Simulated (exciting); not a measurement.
# MnRu (P-6m2) in exciting: reference runs

Reference runs on MnRu: the cell as given.

Program: exciting sodium. These are calculated values, not measurements. Logs are shortened: lines on timing, memory, paths and dates and some standing lists are left out, and cuts for length are marked.

## (1) The crystal as given

The structure is hexagonal, space group P-6m2 (No. 187). Conventional cell: a = 2.625 Å, b = 2.625 Å, c = 4.066 Å, α = 90.00°, β = 90.00°, γ = 120.00°. Ru (site symmetry -6m2) has 6 Mn at 2.54 Å and 6 Ru at 2.63 Å as nearest neighbours. Around Mn (site symmetry -6m2) lie 6 Ru at 2.54 Å and 6 Mn at 2.63 Å.

The cell comes from a database or a generator and needn't be the stable form of this composition.

## (2) Single point, PBEsol, collinear spin, ferromagnetic start

input.xml

```xml
<input>
  <title>MnRu</title>
  <structure speciespath="./" tshift="false">
    <crystal scale="1">
      <basevect>0.000000000000 4.960945196639 0.000000000000</basevect>
      <basevect>-4.296304567085 -2.480472598319 0.000000000000</basevect>
      <basevect>0.000000000000 0.000000000000 7.682695071208</basevect>
    </crystal>
    <species speciesfile="Ru.xml" rmt="2.3">
      <atom coord="0.333333333300 0.666666666700 0.000000000000" bfcmt="0 0 -8"/>
    </species>
    <species speciesfile="Mn.xml" rmt="2">
      <atom coord="0.666666666700 0.333333333300 0.500000000000" bfcmt="0 0 -8"/>
    </species>
  </structure>
  <groundstate do="fromscratch" ngridk="12 12 7" rgkmax="9" gmaxvr="14" lmaxapw="10" lmaxmat="10" lmaxvr="8" xctype="GGA_PBE_SOL" stype="Fermi Dirac" swidth="0.00183747" nempty="28" ValenceRelativity="iora*" epsengy="1e-05" epspot="1e-05" maxscl="90" tforce="true" outputlevel="normal">
    <spin reducebf="0.5"/>
  </groundstate>
</input>
```

Potentials or basis: all-electron LAPW+lo, shipped species files, valence relativity iora*.

Command:

```
$ OMP_NUM_THREADS=1 exciting_smp
```

INFO.OUT:

```text
================================================================================
EXCITING SODIUM started
[... 10 lines left out ...]

 Lattice vectors (cartesian) :
      0.0000000000      4.9609451966      0.0000000000
     -4.2963045671     -2.4804725983      0.0000000000
      0.0000000000      0.0000000000      7.6826950712

 Reciprocal lattice vectors (cartesian) :
     -0.7312313651      1.2665298765      0.0000000000
     -1.4624627303      0.0000000000      0.0000000000
      0.0000000000     -0.0000000000      0.8178360912

 Unit cell volume                           :     163.7468999854
 Brillouin zone volume                      :       1.5148391418

 Species :    1 (Ru)
     parameters loaded from                 :    Ru.xml
     name                                   :    ruthenium
     nuclear charge                         :     -44.00000000
     electronic charge                      :      44.00000000
     atomic mass                            :  184239.33920000
     muffin-tin radius                      :       2.30000000
     # of radial points in muffin-tin       :     400

     atomic positions (lattice) :
       1 :   0.33333333  0.66666667  0.00000000

     magnetic fields (cartesian) :
       1 :   0.00000000  0.00000000 -8.00000000

 Species :    2 (Mn)
     parameters loaded from                 :    Mn.xml
     name                                   :    manganese
     nuclear charge                         :     -25.00000000
     electronic charge                      :      25.00000000
     atomic mass                            :  100145.93690000
     muffin-tin radius                      :       2.00000000
     # of radial points in muffin-tin       :     350

     atomic positions (lattice) :
       1 :   0.66666667  0.33333333  0.50000000

     magnetic fields (cartesian) :
       1 :   0.00000000  0.00000000 -8.00000000

 Total number of atoms per unit cell        :       2

 Spin treatment                             :    spin-polarised
 Global magnetic field (cartesian) :        0.00000000   0.00000000   0.00000000
 collinear magnetisation in z-direction

 Number of Bravais lattice symmetries       :      24
 Number of crystal symmetries               :      12

 k-point grid                               :      12   12    7
 Total number of k-points                   :     124
 k-point set is reduced with crystal symmetries

 R^MT_min * |G+k|_max (rgkmax)              :       9.00000000
 Species with R^MT_min                      :       2 (Mn)
 Maximum |G+k| for APW functions            :       4.50000000
 Maximum |G| for potential and density      :      14.00000000

 G-vector grid sizes                        :      24    24    36
 Total number of G-vectors                  :    7535

 Maximum angular momentum used for
     APW functions                          :      10
     computing H and O matrix elements      :      10
     potential and density                  :       8
     inner part of muffin-tin               :       2

 Total nuclear charge                       :     -69.00000000
 Total electronic charge                    :      69.00000000
 Total core charge                          :      38.00000000
 Total valence charge                       :      31.00000000

 Number of empty states                     :      28
 Total number of valence states             :      88

 Maximum Hamiltonian size                   :     291
 Maximum number of plane-waves              :     265
 Total number of local-orbitals             :      26

 Exchange-correlation type                  :      22
     PBEsol, Phys. Rev. Lett. 100, 136406 (2008)
     Generalised gradient approximation (GGA)

 Smearing scheme                            :    Fermi-Dirac
 Smearing width                             :       0.00183747

 Using multisecant Broyden potential mixing
[... 16 lines left out ...]
+ SCF iteration number :    1                                                  +
++++++++++++++++++++++++++++++++++++++++++++++++++++++++++++++++++++++++++++++++
 Total energy                               :     -5666.09972102
 _______________________________________________________________
 Fermi energy                               :         0.50535813
 Kinetic energy                             :      5897.89470375
 Coulomb energy                             :    -11381.49296244
 Exchange energy                            :      -178.53568383
 Correlation energy                         :        -3.96577850
 No external B-field energy in total energy
[... 739 lines left out ...]
 RMS change in effective potential (target) :  0.742823E-07  ( 0.100000E-04)
 Absolute change in total energy   (target) :  0.178765E-05  ( 0.100000E-04)
 Charge distance                   (target) :  0.787554E-08  ( 0.100000E-04)
 Abs. change in max-nonIBS-force   (target) :   0.00000      ( 0.500000E-04)

++++++++++++++++++++++++++++++++++++++++++++++++++++++++++++++++++++++++++++++++
| Convergency criteria checked for the last 2 iterations                       +
| Convergence targets achieved. Performing final SCF iteration                 +
++++++++++++++++++++++++++++++++++++++++++++++++++++++++++++++++++++++++++++++++
 Total energy                               :     -5687.12587656
 _______________________________________________________________
 Fermi energy                               :         0.49026915
 Kinetic energy                             :      5883.96982295
 Coulomb energy                             :    -11388.40473217
 Exchange energy                            :      -178.72353731
 Correlation energy                         :        -3.96743004
 No external B-field energy in total energy

 DOS at Fermi energy (states/Ha/cell)       :        52.90595408
[... 12 lines left out ...]
 Moments :
     interstitial                           :         0.00000026
     moment in muffin-tin spheres :
                  atom     1    Ru          :        -0.00000035
                  atom     2    Mn          :         0.00000578
     total moment in muffin-tins            :         0.00000543
     total moment                           :         0.00000569

++++++++++++++++++++++++++++++++++++++++++++++++++++++++++++++++++++++++++++++++
+ Self-consistent loop stopped                                                 +
++++++++++++++++++++++++++++++++++++++++++++++++++++++++++++++++++++++++++++++++
 STATE.OUT is written

--------------------------------------------------------------------------------
- Writing atomic positions and forces                                          -
--------------------------------------------------------------------------------

 Atomic positions (lattice) :
 atom     1  Ru  :     0.33333333    0.66666667    0.00000000
 atom     2  Mn  :     0.66666667    0.33333333    0.50000000

 Total atomic forces including IBS (cartesian) :
 atom     1  Ru  :     0.00000000    0.00000000    0.00000000
 atom     2  Mn  :    -0.00000000   -0.00000000    0.00000000

 Atomic force components including IBS (cartesian) :
 atom     1  Ru  :    -0.00000000   -0.00000000    0.00000000   HF force
                 :     0.00000000    0.00000000    0.00000000   core correction
                 :    -0.00000000   -0.00000000    0.00000000   IBS correction
 atom     2  Mn  :     0.00000000    0.00000000    0.00000000   HF force
                 :    -0.00000000   -0.00000000    0.00000000   core correction
                 :     0.00000000    0.00000000    0.00000000   IBS correction

********************************************************************************
* Groundstate module stopped                                                   *
********************************************************************************

================================================================================
| EXCITING SODIUM stopped                                                      =
================================================================================
```

It took 5.3 min on 1 thread of AMD EPYC 7R13 (Zen 3), shared host; peak memory 0.17 GiB.

Results:

* Free energy: -154754.5951 eV
* Band gap on the k mesh: none (metal or under the smearing width)
* Net moment: 0.00 μB per cell
* All electrons inside the program's atomic spheres: Ru 42.16; Mn 22.99 (radii Ru 2.3, Mn 2.0 bohr)

Caveat: the starting moments collapsed, and a magnetic state may lie lower; the log's total energy holds no entropy term; the free energy is that total less TS from the occupations.
